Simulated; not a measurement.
# CH₄Cl₂OSi: a spread of methods and bases

How do the results and run time of CH₄Cl₂OSi respond when the settings are drawn wide?

Program: an electronic-structure code, Gaussian basis. Level of theory: the settings change from run to run. These are calculated values, not measurements.

**1. The relaxed structure**

An earlier PBE0-D4 in a triple-zeta def2 set relaxation fixed the geometry.

SMILES `CO[SiH](Cl)Cl`, 9 atoms, charge 0, spin multiplicity 1.

Atoms are counted from 1 here; the program's logs count them from 0.

Bond lengths: C1–O2 1.415 Å, C1–H6 1.093 Å, C1–H7 1.090 Å, C1–H8 1.093 Å, O2–Si3 1.613 Å, Si3–Cl4 2.044 Å, Si3–Cl5 2.044 Å, Si3–H9 1.467 Å. Angles: O2–C1–H6 110.9°, O2–C1–H7 107.7°, O2–C1–H8 110.8°, H6–C1–H7 109.1°, H6–C1–H8 109.2°, H7–C1–H8 109.1°, C1–O2–Si3 126.6°, O2–Si3–Cl4 110.8°, O2–Si3–Cl5 110.8°, O2–Si3–H9 107.9°, Cl4–Si3–Cl5 107.4°, Cl4–Si3–H9 109.9°, Cl5–Si3–H9 109.9°.

**2. SVWN5/ANO-RCC-VTZP**

Options: coordinates scaled by 1.25.

in.yaml reads:

```yaml
crystal:
  periodic: [false, false, false]
  atoms:
    - {symbol: C, position_ang: [-0.839532, -0.152606, 1.524253]}
    - {symbol: O, position_ang: [0.657626, 0.325078, 0.712042]}
    - {symbol: Si, position_ang: [1.034599, 0.236060, -1.267011]}
    - {symbol: Cl, position_ang: [0.827168, -2.162036, -2.123187]}
    - {symbol: Cl, position_ang: [-0.633881, 1.661693, -2.574884]}
    - {symbol: H, position_ang: [-1.115216, -1.472623, 1.301538]}
    - {symbol: H, position_ang: [-0.667373, 0.046795, 2.860647]}
    - {symbol: H, position_ang: [-1.891037, 0.605401, 1.091048]}
    - {symbol: H, position_ang: [2.738271, 0.854364, -1.545822]}
basis:
  gaussian: {orbitals: ANO-RCC-VTZP}
hamiltonian: {xc: {name: SVWN5}}
```

Started as:

```bash
dft run in.yaml --threads 4 --pin off --events-out ev --progress --plain --max-ram 10444MiB
```

Log:

```text
Functional definition: SVWN5
  name "SVWN5"
  cite "Dirac, Proc. Camb. Phil. Soc. 26, 376 (1930) doi:10.1017/S0305004100016108"
  cite "Slater, Phys. Rev. 81, 385 (1951) doi:10.1103/PhysRev.81.385"
  cite "Vosko, Wilk & Nusair, Can. J. Phys. 58, 1200 (1980) doi:10.1139/p80-159"
  exchange = slater_x
  correlation = vwn5_c
1658 factors; their error is unknown
mean field evaluation 1: about -36020.8717 eV, gradient 5.9e1 eV
mean field evaluation 2: about -35841.1139 eV, gradient 2.1e2 eV
mean field evaluation 4: about -36025.9775 eV, gradient 3.1e1 eV
mean field evaluation 8: about -36028.6305 eV, gradient 8.0e-1 eV
mean field evaluation 16: about -36028.5877 eV, gradient 3.3e-3 eV
mean field -36028.58766356 eV, -1324.0261755819 hartree, gradient 4.4e-5 eV, S^2 0.000000; 0 other end points of the search recorded, 0 dependent functions left out
reference -36028.58773822 eV, -1324.0261783256 hartree; 33, 33 occupied and 185, 185 virtual orbitals, 1658 factors
Total energy: -36028.58773822 eV, -1324.0261783256 hartree
Relativity: scalar
```

Run time: 2.9 s. Hardware: 4 threads of Arm Neoverse V1, shared host.

**3. PBE/aug-cc-pVTZ**

Set apart from the defaults: finite nuclei, a point charge of 2.00 e beside it, D3(BJ) dispersion.

in.yaml reads:

```yaml
crystal:
  periodic: [false, false, false]
  atoms:
    - {symbol: C, position_ang: [-0.671625, -0.122085, 1.219403]}
    - {symbol: O, position_ang: [0.526101, 0.260063, 0.569634]}
    - {symbol: Si, position_ang: [0.827679, 0.188848, -1.013609]}
    - {symbol: Cl, position_ang: [0.661734, -1.729629, -1.698550]}
    - {symbol: Cl, position_ang: [-0.507105, 1.329354, -2.059907]}
    - {symbol: H, position_ang: [-0.892173, -1.178099, 1.041230]}
    - {symbol: H, position_ang: [-0.533899, 0.037436, 2.288517]}
    - {symbol: H, position_ang: [-1.512830, 0.484321, 0.872838]}
    - {symbol: H, position_ang: [2.190617, 0.683491, -1.236658]}
basis:
  gaussian: {orbitals: aug-cc-pVTZ, nuclear_model: gaussian, point_charges: [{charge: 2.00, position_ang: [5.932, 0.388, 0.222]}]}
hamiltonian: {xc: {name: PBE}, dispersion: d3bj}
output: {forces: true}
```

The command is unchanged.

Log, cut to the lines that bear on the results:

```text
Functional definition: PBE
  name "PBE"
  cite "Perdew, Burke & Ernzerhof, Phys. Rev. Lett. 77, 3865 (1996) doi:10.1103/PhysRevLett.77.3865"
  parent pbe
[...]
1694 factors; their error is unknown
[...]
mean field -36060.94584036 eV, -1325.2153166461 hartree, gradient 5.5e-5 eV, S^2 0.000000; 2 other end points of the search recorded, 0 dependent functions left out
[...]
reference -36060.94591920 eV, -1325.2153195436 hartree; 33, 33 occupied and 301, 301 virtual orbitals, 1694 factors
Total energy: -36061.18457891 eV, -1325.2240901263 hartree
Atom 0 at    -0.671625    -0.122085     1.219403 Å, force    -0.673544    -0.207115     0.351054 eV/Å
Atom 1 at     0.526101     0.260063     0.569634 Å, force     1.160556     0.340496     0.349540 eV/Å
Atom 2 at     0.827679     0.188848    -1.013609 Å, force    -1.317895    -0.137632    -0.592483 eV/Å
Atom 3 at     0.661734    -1.729629    -1.698550 Å, force     0.266701    -0.264578    -0.109657 eV/Å
Atom 4 at    -0.507105     1.329354    -2.059907 Å, force     0.170007     0.117344    -0.092330 eV/Å
Atom 5 at    -0.892173    -1.178099     1.041230 Å, force    -0.038916    -0.183679    -0.039574 eV/Å
Atom 6 at    -0.533899     0.037436     2.288517 Å, force     0.006528     0.041332     0.192541 eV/Å
Atom 7 at    -1.512830     0.484321     0.872838 Å, force    -0.125544     0.107653    -0.056341 eV/Å
Atom 8 at     2.190617     0.683491    -1.236658 Å, force     0.875760     0.185746     0.093828 eV/Å
Dipole moment:    -0.793148    -0.055048     0.149221 e Å
```

Wall time 7.5 s (4 threads of Arm Neoverse V1, shared host); peak memory 0.79 GiB.

Largest force 1.451 eV/Å, dipole 3.89 D.

**4. wB97X/STO-3G**

Options: charge -1, multiplicity 2, restricted open-shell orbitals.

Changes to in.yaml since step 3:

```diff
@@ -13,4 +13,5 @@
 basis:
-  gaussian: {orbitals: aug-cc-pVTZ, nuclear_model: gaussian, point_charges: [{charge: 2.00, position_ang: [5.932, 0.388, 0.222]}]}
-hamiltonian: {xc: {name: PBE}, dispersion: d3bj}
-output: {forces: true}
+  gaussian: {orbitals: STO-3G}
+total_charge: -1
+magnetization: {spin_polarized: false, initial_magnetization: 1}
+hamiltonian: {xc: {name: wB97X}}
```

Same command.

Log, cut to the lines that bear on the results:

```text
Functional definition: wB97X
  name "wB97X"
  cite "Chai & Head-Gordon, J. Chem. Phys. 128, 084106 (2008) doi:10.1063/1.2834918"
  cite "Becke, J. Chem. Phys. 107, 8554 (1997) doi:10.1063/1.475007"
[...]
  # The coefficients of nought are those of the uniform gas.
[...]
      + exact_x_lr(omega)
[...]
      + integral(e_c_pw_opposite_spin*poly(b97_u_opposite, 1, cos1, cos2, cos3, cos4))
493 factors; integrals over basis functions are off by at most 2.8e-5 eV
183 factors; integrals over basis functions are off by at most 1.4e-6 eV
[...]
mean field -35663.45808078 eV, -1310.6079109085 hartree, gradient 1.2e-5 eV, S^2 0.750000; 0 other end points of the search recorded, 0 dependent functions left out
reference -35663.45806257 eV, -1310.6079102394 hartree; 34, 33 occupied and 7, 8 virtual orbitals, 493 factors
Total energy: -35663.45806257 eV, -1310.6079102394 hartree
```

Run time: 2.4 s. Hardware: 4 threads of Arm Neoverse V1, shared host.

**5. revPBE/x2c-TZVPPall**

Set apart from the defaults: density fitting with def2-universal-jkfit, D3(BJ) dispersion, high accuracy.

Changes to in.yaml since step 4:

```diff
@@ -13,5 +13,4 @@
 basis:
-  gaussian: {orbitals: STO-3G}
-total_charge: -1
-magnetization: {spin_polarized: false, initial_magnetization: 1}
-hamiltonian: {xc: {name: wB97X}}
+  gaussian: {orbitals: x2c-TZVPPall, fitting: {mean_field: def2-universal-jkfit}}
+hamiltonian: {xc: {name: revPBE}, dispersion: d3bj}
+accuracy: high
```

Same command.

Log:

```text
Functional definition: revPBE
  name "revPBE"
  cite "Zhang & Yang, Phys. Rev. Lett. 80, 890 (1998) doi:10.1103/PhysRevLett.80.890"
  cite "Perdew, Burke & Ernzerhof, Phys. Rev. Lett. 77, 3865 (1996) doi:10.1103/PhysRevLett.77.3865"
  parameter kappa = 1.245
  parameter beta = 0.06672455060314922
  exchange = pbe_x(kappa = kappa, mu = beta*pi^2/3)
  correlation = pbe_c(beta = beta)
608 factors; integrals over basis functions are off by at most 1.4e0 eV
mean field evaluation 1: about -36159.6586 eV, gradient 6.1e1 eV
mean field evaluation 2: about -36127.6756 eV, gradient 1.4e2 eV
mean field evaluation 4: about -36166.9015 eV, gradient 9.4e0 eV
mean field evaluation 8: about -36167.0626 eV, gradient 1.9e-1 eV
mean field evaluation 16: about -36167.0627 eV, gradient 2.0e-5 eV
mean field -36167.06271875 eV, -1329.1150399986 hartree, gradient 6.6e-8 eV, S^2 0.000000; 0 other end points of the search recorded, 0 dependent functions left out
reference -36167.06272343 eV, -1329.1150401703 hartree; 33, 33 occupied and 211, 211 virtual orbitals, 608 factors
Total energy: -36167.63806039 eV, -1329.1361834139 hartree
Relativity: scalar
```

It took 4.1 s on 4 threads of Arm Neoverse V1, shared host.

**6. PBE-QIDH/aug-pcseg-2**

Changes to in.yaml since step 5:

```diff
@@ -13,4 +13,4 @@
 basis:
-  gaussian: {orbitals: x2c-TZVPPall, fitting: {mean_field: def2-universal-jkfit}}
-hamiltonian: {xc: {name: revPBE}, dispersion: d3bj}
-accuracy: high
+  gaussian: {orbitals: aug-pcseg-2}
+hamiltonian: {xc: {name: PBE-QIDH}}
+output: {forces: true}
```

The command is unchanged.

Log, cut to the lines that bear on the results:

```text
Functional definition: PBE-QIDH
  name "PBE-QIDH"
  cite "Brémond, Sancho-García, Pérez-Jiménez & Adamo, J. Chem. Phys. 141, 031101 (2014) doi:10.1063/1.4890314"
  cite "Perdew, Burke & Ernzerhof, Phys. Rev. Lett. 77, 3865 (1996) doi:10.1103/PhysRevLett.77.3865"
[...]
2094 factors; integrals over basis functions are off by at most 1.1e-3 eV
[...]
mean field -36047.31553435 eV, -1324.7144121394 hartree, gradient 3.6e-6 eV, S^2 0.000000; 0 other end points of the search recorded, 0 dependent functions left out
17 core orbitals not correlated: weight in the atoms' cores, before any rotation towards them, 1.000 or more for the frozen orbitals, at most 0.000 for the correlated occupied ones
reference -36047.31555724 eV, -1324.7144129806 hartree; 16, 16 occupied and 301, 301 virtual orbitals, 2094 factors
second order -27.43260090 eV of doubles, -0.00000000 eV of singles
[...]
Total energy: -36056.45975754 eV, -1325.0504561434 hartree
Atom 0 at    -0.671625    -0.122085     1.219403 Å, force    -0.074972    -0.023263     0.041736 eV/Å
Atom 1 at     0.526101     0.260063     0.569634 Å, force    -0.104202    -0.061863    -0.180989 eV/Å
Atom 2 at     0.827679     0.188848    -1.013609 Å, force     0.004206     0.012537     0.092285 eV/Å
Atom 3 at     0.661734    -1.729629    -1.698550 Å, force     0.006115     0.186205     0.071232 eV/Å
Atom 4 at    -0.507105     1.329354    -2.059907 Å, force     0.121476    -0.115967     0.107542 eV/Å
Atom 5 at    -0.892173    -1.178099     1.041230 Å, force     0.060887     0.220623     0.027262 eV/Å
Atom 6 at    -0.533899     0.037436     2.288517 Å, force    -0.020724    -0.030901    -0.235361 eV/Å
Atom 7 at    -1.512830     0.484321     0.872838 Å, force     0.188063    -0.119898     0.061050 eV/Å
Atom 8 at     2.190617     0.683491    -1.236658 Å, force    -0.180849    -0.067472     0.015244 eV/Å
Dipole moment:    -0.095186    -0.004180     0.275191 e Å
```

It took 37 s on 4 threads of Arm Neoverse V1, shared host; peak memory 1.6 GiB.

Largest force 0.238 eV/Å, dipole 1.40 D.

**7. wB97/def2-SVP**

Options: atoms shaken by 0.08 Å.

in.yaml reads:

```yaml
crystal:
  periodic: [false, false, false]
  atoms:
    - {symbol: C, position_ang: [-0.733756, -0.158670, 1.096129]}
    - {symbol: O, position_ang: [0.392207, 0.301917, 0.615343]}
    - {symbol: Si, position_ang: [0.813981, 0.166943, -1.030639]}
    - {symbol: Cl, position_ang: [0.649313, -1.626824, -1.603386]}
    - {symbol: Cl, position_ang: [-0.471115, 1.291366, -2.012909]}
    - {symbol: H, position_ang: [-0.825016, -1.015371, 1.184907]}
    - {symbol: H, position_ang: [-0.452069, 0.029750, 2.412908]}
    - {symbol: H, position_ang: [-1.581626, 0.371941, 0.788139]}
    - {symbol: H, position_ang: [2.056631, 0.665057, -1.113546]}
basis:
  gaussian: {orbitals: def2-SVP}
hamiltonian: {xc: {name: wB97}}
```

Same command.

Log, cut to the lines that bear on the results:

```text
Functional definition: wB97
  name "wB97"
  cite "Chai & Head-Gordon, J. Chem. Phys. 128, 084106 (2008) doi:10.1063/1.2834918"
  cite "Becke, J. Chem. Phys. 107, 8554 (1997) doi:10.1063/1.475007"
[...]
  # The coefficients of nought are those of the uniform gas.
[...]
      + integral(e_c_pw_opposite_spin*poly(b97_u_opposite, 1, cos1, cos2, cos3, cos4))
1119 factors; their error is unknown
358 factors; integrals over basis functions are off by at most 2.3e-5 eV
[...]
mean field -36058.94928161 eV, -1325.1419444654 hartree, gradient 2.9e-5 eV, S^2 0.000000; 0 other end points of the search recorded, 0 dependent functions left out
reference -36058.94927340 eV, -1325.1419441638 hartree; 33, 33 occupied and 69, 69 virtual orbitals, 1119 factors
Total energy: -36058.94927340 eV, -1325.1419441638 hartree
```

Run time: 2.4 s. Hardware: 4 threads of Arm Neoverse V1, shared host.

**8. PBE-QIDH/cc-pVTZ-DK**

Set apart from the defaults: unrestricted orbitals, density fitting with cc-pVTZ-jkfit.

in.yaml reads:

```yaml
crystal:
  periodic: [false, false, false]
  atoms:
    - {symbol: C, position_ang: [-0.671625, -0.122085, 1.219403]}
    - {symbol: O, position_ang: [0.526101, 0.260063, 0.569634]}
    - {symbol: Si, position_ang: [0.827679, 0.188848, -1.013609]}
    - {symbol: Cl, position_ang: [0.661734, -1.729629, -1.698550]}
    - {symbol: Cl, position_ang: [-0.507105, 1.329354, -2.059907]}
    - {symbol: H, position_ang: [-0.892173, -1.178099, 1.041230]}
    - {symbol: H, position_ang: [-0.533899, 0.037436, 2.288517]}
    - {symbol: H, position_ang: [-1.512830, 0.484321, 0.872838]}
    - {symbol: H, position_ang: [2.190617, 0.683491, -1.236658]}
basis:
  gaussian: {orbitals: cc-pVTZ-DK, fitting: {mean_field: cc-pVTZ-jkfit}}
magnetization: {spin_polarized: true, initial_magnetization: 0}
hamiltonian: {xc: {name: PBE-QIDH}}
output: {forces: true}
```

Launched as before.

Log, cut to the lines that bear on the results:

```text
Functional definition: PBE-QIDH
  name "PBE-QIDH"
  cite "Brémond, Sancho-García, Pérez-Jiménez & Adamo, J. Chem. Phys. 141, 031101 (2014) doi:10.1063/1.4890314"
  cite "Perdew, Burke & Ernzerhof, Phys. Rev. Lett. 77, 3865 (1996) doi:10.1103/PhysRevLett.77.3865"
[...]
641 factors; integrals over basis functions are off by at most 7.3e-1 eV
[...]
mean field -36142.48878853 eV, -1328.2119647196 hartree, gradient 1.5e-6 eV, S^2 0.000000; 0 other end points of the search recorded, 0 dependent functions left out
17 core orbitals not correlated: weight in the atoms' cores, before any rotation towards them, 1.000 or more for the frozen orbitals, at most 0.000 for the correlated occupied ones
reference -36142.48880078 eV, -1328.2119651699 hartree; 16, 16 occupied and 185, 185 virtual orbitals, 641 factors
second order -27.64566890 eV of doubles, -0.00000000 eV of singles
[...]
Total energy: -36151.70402375 eV, -1328.5506183676 hartree
Relativity: scalar
Atom 0 at    -0.671625    -0.122085     1.219403 Å, force    -0.067923    -0.023863     0.012597 eV/Å
Atom 1 at     0.526101     0.260063     0.569634 Å, force    -0.109784    -0.033604     0.077291 eV/Å
Atom 2 at     0.827679     0.188848    -1.013609 Å, force     0.089480     0.034695     0.003743 eV/Å
Atom 3 at     0.661734    -1.729629    -1.698550 Å, force    -0.003432     0.035846     0.009297 eV/Å
Atom 4 at    -0.507105     1.329354    -2.059907 Å, force     0.020085    -0.025972     0.017094 eV/Å
Atom 5 at    -0.892173    -1.178099     1.041230 Å, force     0.049771     0.201078     0.029161 eV/Å
Atom 6 at    -0.533899     0.037436     2.288517 Å, force    -0.016950    -0.027579    -0.216161 eV/Å
Atom 7 at    -1.512830     0.484321     0.872838 Å, force     0.166807    -0.112275     0.060353 eV/Å
Atom 8 at     2.190617     0.683491    -1.236658 Å, force    -0.128054    -0.048327     0.006625 eV/Å
Dipole moment:    -0.094092    -0.002349     0.287184 e Å
```

Wall time 15 s (4 threads of Arm Neoverse V1, shared host); peak memory 0.97 GiB.

Largest force 0.219 eV/Å, dipole 1.45 D, ⟨S²⟩ 0.000.

**9. wB97X/STO-3G**

Options: atoms shaken by 0.15 Å, density fitting with cc-pVTZ-jkfit.

in.yaml reads:

```yaml
crystal:
  periodic: [false, false, false]
  atoms:
    - {symbol: C, position_ang: [-0.646433, -0.206352, 1.114836]}
    - {symbol: O, position_ang: [0.395846, 0.363476, 0.634291]}
    - {symbol: Si, position_ang: [0.782810, 0.083163, -0.807363]}
    - {symbol: Cl, position_ang: [0.699418, -1.726197, -1.694682]}
    - {symbol: Cl, position_ang: [-0.487533, 1.437441, -2.207503]}
    - {symbol: H, position_ang: [-0.664197, -0.840566, 0.970775]}
    - {symbol: H, position_ang: [-0.343312, 0.079062, 2.330162]}
    - {symbol: H, position_ang: [-1.383880, 0.771237, 0.796328]}
    - {symbol: H, position_ang: [1.982401, 0.907107, -1.204600]}
basis:
  gaussian: {orbitals: STO-3G, fitting: {mean_field: cc-pVTZ-jkfit}}
hamiltonian: {xc: {name: wB97X}}
```

Same command.

Log, cut to the lines that bear on the results:

```text
Functional definition: wB97X
  name "wB97X"
  cite "Chai & Head-Gordon, J. Chem. Phys. 128, 084106 (2008) doi:10.1063/1.2834918"
  cite "Becke, J. Chem. Phys. 107, 8554 (1997) doi:10.1063/1.475007"
[...]
  # The coefficients of nought are those of the uniform gas.
[...]
      + exact_x_lr(omega)
[...]
      + integral(e_c_pw_opposite_spin*poly(b97_u_opposite, 1, cos1, cos2, cos3, cos4))
641 factors; integrals over basis functions are off by at most 8.5e-4 eV
641 factors; integrals over basis functions are off by at most 3.0e-7 eV
[...]
mean field -35654.76689603 eV, -1310.2885157602 hartree, gradient 4.0e-5 eV, S^2 0.000000; 0 other end points of the search recorded, 0 dependent functions left out
reference -35654.76687770 eV, -1310.2885150866 hartree; 33, 33 occupied and 8, 8 virtual orbitals, 641 factors
Total energy: -35654.76687770 eV, -1310.2885150866 hartree
```

Run time: 1.1 s. Hardware: 4 threads of Arm Neoverse V1, shared host.

**10. The runs in one table**

| level | charge | multiplicity | geometry | functions | energy (eV) | time |
| --- | --- | --- | --- | --- | --- | --- |
| SVWN5/ANO-RCC-VTZP | 0 | 1 | scaled | 218 | -36028.588 | 2.9 s |
| PBE/aug-cc-pVTZ | 0 | 1 | relaxed, point charge | 334 | -36061.185 | 7.5 s |
| wB97X/STO-3G | -1 | 2 | relaxed | 41 | -35663.458 | 2.4 s |
| revPBE/x2c-TZVPPall | 0 | 1 | relaxed | 244 | -36167.638 | 4.1 s |
| PBE-QIDH/aug-pcseg-2 | 0 | 1 | relaxed | 334 | -36056.460 | 37 s |
| wB97/def2-SVP | 0 | 1 | shaken | 102 | -36058.949 | 2.4 s |
| PBE-QIDH/cc-pVTZ-DK | 0 | 1 | relaxed | 218 | -36151.704 | 15 s |
| wB97X/STO-3G | 0 | 1 | shaken | 41 | -35654.767 | 1.1 s |

**11. Outcome**

| quantity | value |
| --- | --- |
| runs | 8 |
| quickest | wB97X/STO-3G, 1.1 s |
| slowest | PBE-QIDH/aug-pcseg-2, 37 s |
| spread of total energies, same state and geometry | 111.2 eV |
| dipole, same state and geometry | 1.40 to 1.45 D |

**Reading.** Run time spans a factor of 32, from wB97X/STO-3G to PBE-QIDH/aug-pcseg-2. The jobs differ in tasks and options as well as level. Some of these runs are scalar-relativistic and others not, which shifts the totals of all-electron atoms past neon by eV; core potentials, where a basis has them, take the core out of the total altogether. At the PBE0-D4/def2-TZVP geometry and in the same state, runs without warnings or point charges leave forces up to 0.24 eV/Å (PBE-QIDH/aug-pcseg-2).
